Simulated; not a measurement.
# BN, B72CN70O defect cell: relaxing cell and atoms, single point and relaxing the atoms, part 2 of 4

Aim: for BN, B72CN70O defect cell, 6 runs in a chain (relaxing cell and atoms, single point and relaxing the atoms).

DFT LDA, scalar-relativistic, plane waves, PAW. Earlier steps stand in the parts before.

### Step 3. Single point

The COD entry's cell or inner coordinates are ideal or old and differ from later refinements, so a difference from it is no clean test against experiment.

It takes the final geometry of step 2.

Input file input.yaml:

```yaml
crystal:
  lattice:
    - [2.4851727197, 0.0, 0.0]
    - [-1.2425863599, 2.1522227081, 0.0]
    - [0.0, 0.0, 6.1713692142]
  atoms:
    - { symbol: B, position: [0.3333333333, 0.6666666667, 0.25] }
    - { symbol: B, position: [0.6666666667, 0.3333333333, 0.75] }
    - { symbol: "N", position: [0.3333333333, 0.6666666667, 0.75] }
    - { symbol: "N", position: [0.6666666667, 0.3333333333, 0.25] }
scf:
  occupations: { method: fixed }
  n_extra_bands: 4
output:
  forces: true
  stress: true
  eigenvalues: true
kpoints:
  mp_grid: { grid: [12, 12, 4] }
  band_path:
    path:
      - [[0.0, 0.0, 0.0], [0.5, 0.0, 0.0], [0.33333333, 0.33333333, 0.0], [0.0, 0.0, 0.0], [0.0, 0.0, 0.5], [0.5, 0.0, 0.5], [0.33333333, 0.33333333, 0.5], [0.0, 0.0, 0.5]]
      - [[0.5, 0.0, 0.5], [0.5, 0.0, 0.0]]
      - [[0.33333333, 0.33333333, 0.5], [0.33333333, 0.33333333, 0.0]]
    npoints: 20
hamiltonian:
  xc: lda
```

The run is started by

```console
> dft run input.yaml --threads 8 --pin off --max-ram 20480MiB --backend cpu --events-out ev --progress --plain --runs-dir out
```

The program printed:

```text
Warning: RAYON_NUM_THREADS=8 ignored (pool sized by the plan → 8); use --threads N
scf.n_extra_bands = 4 over 8 filled bands (N_el = 16.0): the run solves 12 bands
Engine: dft, aarch64-unknown-linux-gnu
Pseudopotentials: kind: paw
Pseudopotential: B, paw, valence charge 3, recommended cutoff 420 eV (normal), B.paw
Pseudopotential: N, paw, valence charge 5, recommended cutoff 420 eV (normal), N.paw
Functional definition: SPW92
  exchange = slater_x
  correlation = pw_c
Crystal: 4 atoms, lattice volume = 33.008 Å³
Basis set: ecut = 420 eV, 603 PW (Γ)
Bands: 12, of which v1, the nominal top of the filled ones, is band 8 counted from 1 (7 counted from 0)
Symmetry: 24 space group operations
Space group: P63/mmc (ITA 194), of the structure as read, at distance tolerance 3.2e-5 Å
k-points: 57 of 576
Non-local potential: B, projectors of the file, l = 0: 2, l = 1: 2, l = 2: 1
Non-local potential: N, projectors of the file, l = 0: 2, l = 1: 2, l = 2: 1
PAW form: soft (Blöchl's): semilocal exchange-correlation on the pseudo side does not see the compensation charge
PAW frozen core: B, regenerated for the run's functional, and the local potential with it (the file was generated under x = pbe(κ = 0.804, μ = 0.2195149727645171), c = pbe(β = 0.06672455060314922))
PAW frozen core: N, regenerated for the run's functional, and the local potential with it (the file was generated under x = pbe(κ = 0.804, μ = 0.2195149727645171), c = pbe(β = 0.06672455060314922))
PAW one-centre angular grid: B, 110 points (default); XC on 64 Gauss nodes
PAW one-centre angular grid: N, 110 points (default); XC on 64 Gauss nodes
Initial density: superposition of atomic densities (neutral atoms: chi_scale 0, normalization atom), corrected by the library's trained network
Initial wavefunctions: pseudopotential atomic-orbital guess
Functional: x = slater, c = lda
SCF iter   1: F=—  HF=-1052.688669 eV  |F-HF|=—  |Δ(HF+E_count)|=         —  Δρ=7.88e-3  dr2=1.83e-2  ethr=1.77e-3  ⟨swp⟩=4.9  Hψ=3451  notcnv=0  defer=94
preconditioner: auto → none  [insulator: Δε(μ)=3.871 eV  Ē_g=15.918 eV  n_scr=4 (ndim 8)  ℏωp=25.9 eV  f_vac=0.006  ε∞_Penn≈3.6]
SCF iter   2: F=—  HF=-1052.684226 eV  |F-HF|=—  |Δ(HF+E_count)|=   4.44e-3  Δρ=3.72e-3  dr2=1.96e-3  ethr=1.14e-4  ⟨swp⟩=2.9  Hψ=1653  notcnv=0  defer=114
SCF iter   3: F=—  HF=-1052.683675 eV  |F-HF|=—  |Δ(HF+E_count)|=   5.52e-4  Δρ=1.46e-3  dr2=2.97e-4  ethr=1.22e-5  ⟨swp⟩=2.1  Hψ=1158  notcnv=0  defer=114
SCF iter   4: F=—  HF=-1052.683620 eV  |F-HF|=—  |Δ(HF+E_count)|=   5.47e-5  Δρ=2.78e-4  dr2=1.25e-5  ethr=1.86e-6  ⟨swp⟩=1.0  Hψ=684  notcnv=0  defer=40
SCF iter   5: F=—  HF=-1052.683618 eV  |F-HF|=—  |Δ(HF+E_count)|=   1.52e-6  Δρ=2.58e-5  dr2=8.43e-8  ethr=7.82e-8  ⟨swp⟩=2.2  Hψ=1152  notcnv=0
SCF iter   6: F=-1052.683618 eV  HF=-1052.683618 eV  |F-HF|=4.98e-9  |Δ(HF+E_count)|=   2.84e-8  Δρ=8.26e-6  dr2=8.48e-9  ethr=5.27e-10  ⟨swp⟩=4.3  Hψ=3647  notcnv=0
SCF 1 converged in 6 iterations: F = -1052.683618 eV  dr2 = 8.48e-9
NSCF: frozen V_eff on 183 k-points
SCF converged after 6 iterations
Free energy (F): -1052.683618 eV
Harris-Foulkes:  -1052.683618 eV  (|F-HF|=4.98e-9)
Internal energy: -1052.683618 eV  (E = F + TS)
E sigma→0 (E₀):  -1052.683618 eV
Fermi energy:    5.474904 eV
--- Per-component energies (eV) ---
  E_band       = -27.309442
  E_kinetic    = 368.412957
  E_local      = -628.520134  (includes V_loc(G=0)·N_el)
  E_nonlocal   = 120.261819
  E_hartree    = 194.829390
  E_xc         = -182.857980
  E_vxc        = -228.056782  (∫ρ·V_xc dr)
  E_paw        = -383.794491  (= ΣΔE_a)
  E_vpaw       = -49.066343  (= ΣTr[D̂ρ^β])
  E_aug_tail   = 0.000181  (compensation charges beyond the density's cutoff)
  E_ewald      = -541.267117
  E_core_change = 0.251757  (= ΣΔE_core)
  E_smearing   = -0.000000  (= −TS)
  E_closure    = -0.000000  (closes the sum)
  Σ components = -1052.683618   (vs F -1052.683618, Δ=0.00e0)
--- Forces (eV/Å), atoms counted from 1 ---
  atom   1  B      0.00000000    -0.00000000     0.00000000
  atom   2  B      0.00000000     0.00000000     0.00000000
  atom   3  N      0.00000000    -0.00000000     0.00000000
  atom   4  N     -0.00000000     0.00000000     0.00000000
  max |Σ_I F_I| component: 1.43e-16 eV/Å
--- Stress (GPa, compression-positive) ---
        1.997837      -0.000000       0.000000
       -0.000000       1.997837       0.000000
        0.000000       0.000000       1.987597
  P = ⅓ Tr σ = 1.9944 GPa (19.944 kbar)
--- Band table (eV; the first three rows and the last of 57) ---
  k-point 0: bands = ["-12.4214", "-11.8917", "-1.3933", "1.6674", "4.0921", "4.0921", "4.1673", "4.1673", "10.9470", "16.4362", "17.0094", "17.0094"]
  k-point 1: bands = ["-12.3507", "-11.9771", "-1.0276", "1.0901", "4.1025", "4.1025", "4.1551", "4.1551", "11.8325", "15.6617", "17.0404", "17.0404"]
  k-point 2: bands = ["-12.1712", "-12.1712", "-0.0638", "-0.0638", "4.1285", "4.1285", "4.1285", "4.1285", "13.7945", "13.7945", "17.1166", "17.1166"]
  k-point 56: bands = ["-8.3585", "-8.3585", "-2.6674", "-2.6674", "-1.6772", "-1.6772", "5.4009", "5.4009", "9.9364", "9.9364", "17.0917", "17.0917"]
```

Run time: 0.58 s. Hardware: 8 threads of Arm Neoverse V1, shared host; peak memory 0.31 GiB.

bands.tsv at the labelled points (eV, zero at the Fermi level; the bands nearest the Fermi level):

```
point  band 5  band 6  band 7  band 8  band 9  band 10
    Γ   -1.38   -1.38   -1.31   -1.31    5.47    10.96
    M   -4.28   -4.16   -1.84   -0.35    3.97     5.90
    K   -7.13   -7.13   -0.27   -0.27    4.89     4.89
    Γ   -1.38   -1.38   -1.31   -1.31    5.47    10.96
    A   -1.35   -1.35   -1.35   -1.35    8.32     8.32
    L   -4.22   -4.22   -1.04   -1.04    4.53     4.53
    H   -7.15   -7.15   -0.07   -0.07    4.46     4.46
    A   -1.35   -1.35   -1.35   -1.35    8.32     8.32
    L   -4.22   -4.22   -1.04   -1.04    4.53     4.53
    M   -4.28   -4.16   -1.84   -0.35    3.97     5.90
    H   -7.15   -7.15   -0.07   -0.07    4.46     4.46
    K   -7.13   -7.13   -0.27   -0.27    4.89     4.89
```

### Step 4. C and O on neighbouring N sites, ground state

It takes the final geometry of step 2: a supercell is built; atom 73 becomes C; atom 74 becomes O.

Input file input.yaml:

```yaml
crystal:
  lattice:
    - [14.9110363183, 0.0, 0.0]
    - [-7.4555181592, 12.9133362484, 0.0]
    - [0.0, 0.0, 6.1713692142]
  atoms:
    - { symbol: B, position: [0.0555555556, 0.1111111111, 0.25] }
    - { symbol: B, position: [0.0555555556, 0.2777777778, 0.25] }
    - { symbol: B, position: [0.0555555556, 0.4444444444, 0.25] }
    - { symbol: B, position: [0.0555555556, 0.6111111111, 0.25] }
    - { symbol: B, position: [0.0555555556, 0.7777777778, 0.25] }
    - { symbol: B, position: [0.0555555556, 0.9444444444, 0.25] }
    - { symbol: B, position: [0.2222222222, 0.1111111111, 0.25] }
    - { symbol: B, position: [0.2222222222, 0.2777777778, 0.25] }
    - { symbol: B, position: [0.2222222222, 0.4444444444, 0.25] }
    - { symbol: B, position: [0.2222222222, 0.6111111111, 0.25] }
    - { symbol: B, position: [0.2222222222, 0.7777777778, 0.25] }
    - { symbol: B, position: [0.2222222222, 0.9444444444, 0.25] }
    - { symbol: B, position: [0.3888888889, 0.1111111111, 0.25] }
    - { symbol: B, position: [0.3888888889, 0.2777777778, 0.25] }
    - { symbol: B, position: [0.3888888889, 0.4444444444, 0.25] }
    - { symbol: B, position: [0.3888888889, 0.6111111111, 0.25] }
    - { symbol: B, position: [0.3888888889, 0.7777777778, 0.25] }
    - { symbol: B, position: [0.3888888889, 0.9444444444, 0.25] }
    - { symbol: B, position: [0.5555555556, 0.1111111111, 0.25] }
    - { symbol: B, position: [0.5555555556, 0.2777777778, 0.25] }
    - { symbol: B, position: [0.5555555556, 0.4444444444, 0.25] }
    - { symbol: B, position: [0.5555555556, 0.6111111111, 0.25] }
    - { symbol: B, position: [0.5555555556, 0.7777777778, 0.25] }
    - { symbol: B, position: [0.5555555556, 0.9444444444, 0.25] }
    - { symbol: B, position: [0.7222222222, 0.1111111111, 0.25] }
    - { symbol: B, position: [0.7222222222, 0.2777777778, 0.25] }
    - { symbol: B, position: [0.7222222222, 0.4444444444, 0.25] }
    - { symbol: B, position: [0.7222222222, 0.6111111111, 0.25] }
    - { symbol: B, position: [0.7222222222, 0.7777777778, 0.25] }
    - { symbol: B, position: [0.7222222222, 0.9444444444, 0.25] }
    - { symbol: B, position: [0.8888888889, 0.1111111111, 0.25] }
    - { symbol: B, position: [0.8888888889, 0.2777777778, 0.25] }
    - { symbol: B, position: [0.8888888889, 0.4444444444, 0.25] }
    - { symbol: B, position: [0.8888888889, 0.6111111111, 0.25] }
    - { symbol: B, position: [0.8888888889, 0.7777777778, 0.25] }
    - { symbol: B, position: [0.8888888889, 0.9444444444, 0.25] }
    - { symbol: B, position: [0.1111111111, 0.0555555556, 0.75] }
    - { symbol: B, position: [0.1111111111, 0.2222222222, 0.75] }
    - { symbol: B, position: [0.1111111111, 0.3888888889, 0.75] }
    - { symbol: B, position: [0.1111111111, 0.5555555556, 0.75] }
    - { symbol: B, position: [0.1111111111, 0.7222222222, 0.75] }
    - { symbol: B, position: [0.1111111111, 0.8888888889, 0.75] }
    - { symbol: B, position: [0.2777777778, 0.0555555556, 0.75] }
    - { symbol: B, position: [0.2777777778, 0.2222222222, 0.75] }
    - { symbol: B, position: [0.2777777778, 0.3888888889, 0.75] }
    - { symbol: B, position: [0.2777777778, 0.5555555556, 0.75] }
    - { symbol: B, position: [0.2777777778, 0.7222222222, 0.75] }
    - { symbol: B, position: [0.2777777778, 0.8888888889, 0.75] }
    - { symbol: B, position: [0.4444444444, 0.0555555556, 0.75] }
    - { symbol: B, position: [0.4444444444, 0.2222222222, 0.75] }
    - { symbol: B, position: [0.4444444444, 0.3888888889, 0.75] }
    - { symbol: B, position: [0.4444444444, 0.5555555556, 0.75] }
    - { symbol: B, position: [0.4444444444, 0.7222222222, 0.75] }
    - { symbol: B, position: [0.4444444444, 0.8888888889, 0.75] }
    - { symbol: B, position: [0.6111111111, 0.0555555556, 0.75] }
    - { symbol: B, position: [0.6111111111, 0.2222222222, 0.75] }
    - { symbol: B, position: [0.6111111111, 0.3888888889, 0.75] }
    - { symbol: B, position: [0.6111111111, 0.5555555556, 0.75] }
    - { symbol: B, position: [0.6111111111, 0.7222222222, 0.75] }
    - { symbol: B, position: [0.6111111111, 0.8888888889, 0.75] }
    - { symbol: B, position: [0.7777777778, 0.0555555556, 0.75] }
    - { symbol: B, position: [0.7777777778, 0.2222222222, 0.75] }
    - { symbol: B, position: [0.7777777778, 0.3888888889, 0.75] }
    - { symbol: B, position: [0.7777777778, 0.5555555556, 0.75] }
    - { symbol: B, position: [0.7777777778, 0.7222222222, 0.75] }
    - { symbol: B, position: [0.7777777778, 0.8888888889, 0.75] }
    - { symbol: B, position: [0.9444444444, 0.0555555556, 0.75] }
    - { symbol: B, position: [0.9444444444, 0.2222222222, 0.75] }
    - { symbol: B, position: [0.9444444444, 0.3888888889, 0.75] }
    - { symbol: B, position: [0.9444444444, 0.5555555556, 0.75] }
    - { symbol: B, position: [0.9444444444, 0.7222222222, 0.75] }
    - { symbol: B, position: [0.9444444444, 0.8888888889, 0.75] }
    - { symbol: C, position: [0.0555555556, 0.1111111111, 0.75], spin: 0.25 }
    - { symbol: O, position: [0.0555555556, 0.2777777778, 0.75], spin: 0.25 }
    - { symbol: "N", position: [0.0555555556, 0.4444444444, 0.75] }
    - { symbol: "N", position: [0.0555555556, 0.6111111111, 0.75] }
    - { symbol: "N", position: [0.0555555556, 0.7777777778, 0.75] }
    - { symbol: "N", position: [0.0555555556, 0.9444444444, 0.75] }
    - { symbol: "N", position: [0.2222222222, 0.1111111111, 0.75] }
    - { symbol: "N", position: [0.2222222222, 0.2777777778, 0.75] }
    - { symbol: "N", position: [0.2222222222, 0.4444444444, 0.75] }
    - { symbol: "N", position: [0.2222222222, 0.6111111111, 0.75] }
    - { symbol: "N", position: [0.2222222222, 0.7777777778, 0.75] }
    - { symbol: "N", position: [0.2222222222, 0.9444444444, 0.75] }
    - { symbol: "N", position: [0.3888888889, 0.1111111111, 0.75] }
    - { symbol: "N", position: [0.3888888889, 0.2777777778, 0.75] }
    - { symbol: "N", position: [0.3888888889, 0.4444444444, 0.75] }
    - { symbol: "N", position: [0.3888888889, 0.6111111111, 0.75] }
    - { symbol: "N", position: [0.3888888889, 0.7777777778, 0.75] }
    - { symbol: "N", position: [0.3888888889, 0.9444444444, 0.75] }
    - { symbol: "N", position: [0.5555555556, 0.1111111111, 0.75] }
    - { symbol: "N", position: [0.5555555556, 0.2777777778, 0.75] }
    - { symbol: "N", position: [0.5555555556, 0.4444444444, 0.75] }
    - { symbol: "N", position: [0.5555555556, 0.6111111111, 0.75] }
    - { symbol: "N", position: [0.5555555556, 0.7777777778, 0.75] }
    - { symbol: "N", position: [0.5555555556, 0.9444444444, 0.75] }
    - { symbol: "N", position: [0.7222222222, 0.1111111111, 0.75] }
    - { symbol: "N", position: [0.7222222222, 0.2777777778, 0.75] }
    - { symbol: "N", position: [0.7222222222, 0.4444444444, 0.75] }
    - { symbol: "N", position: [0.7222222222, 0.6111111111, 0.75] }
    - { symbol: "N", position: [0.7222222222, 0.7777777778, 0.75] }
    - { symbol: "N", position: [0.7222222222, 0.9444444444, 0.75] }
    - { symbol: "N", position: [0.8888888889, 0.1111111111, 0.75] }
    - { symbol: "N", position: [0.8888888889, 0.2777777778, 0.75] }
    - { symbol: "N", position: [0.8888888889, 0.4444444444, 0.75] }
    - { symbol: "N", position: [0.8888888889, 0.6111111111, 0.75] }
    - { symbol: "N", position: [0.8888888889, 0.7777777778, 0.75] }
    - { symbol: "N", position: [0.8888888889, 0.9444444444, 0.75] }
    - { symbol: "N", position: [0.1111111111, 0.0555555556, 0.25] }
    - { symbol: "N", position: [0.1111111111, 0.2222222222, 0.25] }
    - { symbol: "N", position: [0.1111111111, 0.3888888889, 0.25] }
    - { symbol: "N", position: [0.1111111111, 0.5555555556, 0.25] }
    - { symbol: "N", position: [0.1111111111, 0.7222222222, 0.25] }
    - { symbol: "N", position: [0.1111111111, 0.8888888889, 0.25] }
    - { symbol: "N", position: [0.2777777778, 0.0555555556, 0.25] }
    - { symbol: "N", position: [0.2777777778, 0.2222222222, 0.25] }
    - { symbol: "N", position: [0.2777777778, 0.3888888889, 0.25] }
    - { symbol: "N", position: [0.2777777778, 0.5555555556, 0.25] }
    - { symbol: "N", position: [0.2777777778, 0.7222222222, 0.25] }
    - { symbol: "N", position: [0.2777777778, 0.8888888889, 0.25] }
    - { symbol: "N", position: [0.4444444444, 0.0555555556, 0.25] }
    - { symbol: "N", position: [0.4444444444, 0.2222222222, 0.25] }
    - { symbol: "N", position: [0.4444444444, 0.3888888889, 0.25] }
    - { symbol: "N", position: [0.4444444444, 0.5555555556, 0.25] }
    - { symbol: "N", position: [0.4444444444, 0.7222222222, 0.25] }
    - { symbol: "N", position: [0.4444444444, 0.8888888889, 0.25] }
    - { symbol: "N", position: [0.6111111111, 0.0555555556, 0.25] }
    - { symbol: "N", position: [0.6111111111, 0.2222222222, 0.25] }
    - { symbol: "N", position: [0.6111111111, 0.3888888889, 0.25] }
    - { symbol: "N", position: [0.6111111111, 0.5555555556, 0.25] }
    - { symbol: "N", position: [0.6111111111, 0.7222222222, 0.25] }
    - { symbol: "N", position: [0.6111111111, 0.8888888889, 0.25] }
    - { symbol: "N", position: [0.7777777778, 0.0555555556, 0.25] }
    - { symbol: "N", position: [0.7777777778, 0.2222222222, 0.25] }
    - { symbol: "N", position: [0.7777777778, 0.3888888889, 0.25] }
    - { symbol: "N", position: [0.7777777778, 0.5555555556, 0.25] }
    - { symbol: "N", position: [0.7777777778, 0.7222222222, 0.25] }
    - { symbol: "N", position: [0.7777777778, 0.8888888889, 0.25] }
    - { symbol: "N", position: [0.9444444444, 0.0555555556, 0.25] }
    - { symbol: "N", position: [0.9444444444, 0.2222222222, 0.25] }
    - { symbol: "N", position: [0.9444444444, 0.3888888889, 0.25] }
    - { symbol: "N", position: [0.9444444444, 0.5555555556, 0.25] }
    - { symbol: "N", position: [0.9444444444, 0.7222222222, 0.25] }
    - { symbol: "N", position: [0.9444444444, 0.8888888889, 0.25] }
magnetization:
  spin_polarized: true
scf:
  occupations: { method: explicit, values: { up: [[1, 0]], down: [[1, 0]] } }
  n_extra_bands: 6
output:
  forces: true
  stress: false
  eigenvalues: true
kpoints:
  mp_grid: { grid: [1, 1, 1] }
hamiltonian:
  xc: lda
relax:
  f_tol: 0.01
  max_steps: 60
```

The run is started by

```console
> dft run input.yaml --threads 8 --pin off --max-ram 20480MiB --backend cpu --events-out ev --progress --plain --runs-dir out
```

The program printed (excerpt; [...] marks lines left out):

```text
Warning: RAYON_NUM_THREADS=8 ignored (pool sized by the plan → 8); use --threads N
scf.n_extra_bands = 6 over 288 filled bands (N_el = 576.0): the run solves 294 bands
[...]
Pseudopotentials: kind: paw
Pseudopotential: B, paw, valence charge 3, recommended cutoff 420 eV (normal), B.paw
Pseudopotential: C, paw, valence charge 4, recommended cutoff 420 eV (normal), C.paw
Pseudopotential: O, paw, valence charge 6, recommended cutoff 420 eV (normal), O.paw
Pseudopotential: N, paw, valence charge 5, recommended cutoff 420 eV (normal), N.paw
Functional definition: SPW92
[...]
WARN: the starting moments were not kept: the SCF closed with an absolute magnetisation of 7.6e-5 μB, where they sum to 0.5 μB in size (2 sites). That is at most 0.1 of that sum. Measured as dr2_m measures the in/out step, that magnetisation stands 1.1e-9 eV from none, at or under the [...]
    - { symbol: N, position: [0.7778982591787851, 0.7223656796846546, 0.24999999999999994] }
    - { symbol: N, position: [0.7777620882859363, 0.8889433933438131, 0.24999999999999994] }
    - { symbol: N, position: [0.9442837196282122, 0.05555786563058979, 0.24999999999999994] }
    - { symbol: N, position: [0.9448181378328162, 0.22245536922579362, 0.24999999999999994] }
    - { symbol: N, position: [0.9446469064578294, 0.3890236309113463, 0.24999999999999994] }
    - { symbol: N, position: [0.9445882038123447, 0.5556753930377465, 0.24999999999999994] }
    - { symbol: N, position: [0.9445873227210664, 0.7223543646534484, 0.24999999999999994] }
    - { symbol: N, position: [0.9445602167449767, 0.8890163911649072, 0.24999999999999994] }
```

Wall time 71 s (8 threads of Arm Neoverse V1, shared host); peak memory 2.4 GiB.

Step by step:

| step | energy from step 1 (eV/cell) | largest force component (eV/Å) |
| --- | --- | --- |
| 1 | 0.0000 | 2.1270 |
| 2 | -0.2374 | 1.2244 |
| 3 | -0.3103 | 0.2172 |
| 4 | -0.3132 | 0.0759 |
| 5 | -0.3135 | 0.0340 |
| 6 | -0.3137 | 0.0031 |
| 7 | -0.3137 | 0.0031 |

Step 1 is the start.

(Part 2 of 4 ends here.)
